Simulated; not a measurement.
KYTe2: the effect of exact exchange

The system is KYTe2.

```xyz
4
Lattice="2.2477 1.2977 8.1670 -2.2477 1.2977 8.1670 0.0000 -2.5954 8.1670" Properties=species:S:1:pos:R:3 pbc="T T T"
Te    0.0000    0.0000   18.0489
Te    0.0000    0.0000    6.4522
Y     0.0000    0.0000    0.0000
K     0.0000    0.0000   12.2505
```

The cell comes from a database or a generator and needn't be the stable form of this composition.

Alike in all runs:

| Quantity | Value |
| --- | --- |
| Program | unnamed code |
| Task | single point |
| Functional | HSE06 form with a typed share of exact exchange |
| Potentials or basis | built-in PAW |
| Cutoff | 420 eV (not typed: the program's choice for these potentials) |
| k mesh | 4 × 4 × 4 |
| Occupations | fermi-dirac, width 0.05 eV |
| Spin | no spin polarisation |

Problem. One run gave: gap on the mesh 2.05 eV; pressure -0.1 GPa; largest force 0.09 eV/Å. Which exact exchange did it use?
A. 0.25
B. 0.5
C. 0.4
D. 0.3

Solution. A.

| exact exchange | gap on the mesh (eV) | pressure (GPa) | largest force (eV/Å) |
| --- | --- | --- | --- |
| 0.25 | 2.05 | -0.1 | 0.09 |
| 0.3 | 2.21 | -0.2 | 0.10 |
| 0.4 | 2.53 | -0.4 | 0.12 |
| 0.5 | 2.86 | -0.5 | 0.14 |

Caveats: spin-orbit coupling is left out, which moves the levels of the heavy elements; the PAW data sets come from PBE, with cores solved anew for the run's functional, which leaves a small shift of forces and pressure; the thresholds are loose for stress.

A k mesh can miss the band edges.

Time and hardware: 4 timed runs behind this (inputs of 4 atoms) took 76 to 98 s of wall time each, on 2 threads of Intel Xeon Platinum 8259CL (Skylake/Cascade Lake). Launch command: `dft run input.yaml --threads 2 --pin off --max-ram 5632MiB --backend cpu --events-out ev --progress --plain --runs-dir out`. The hosts were shared with other jobs. The program was a development build.
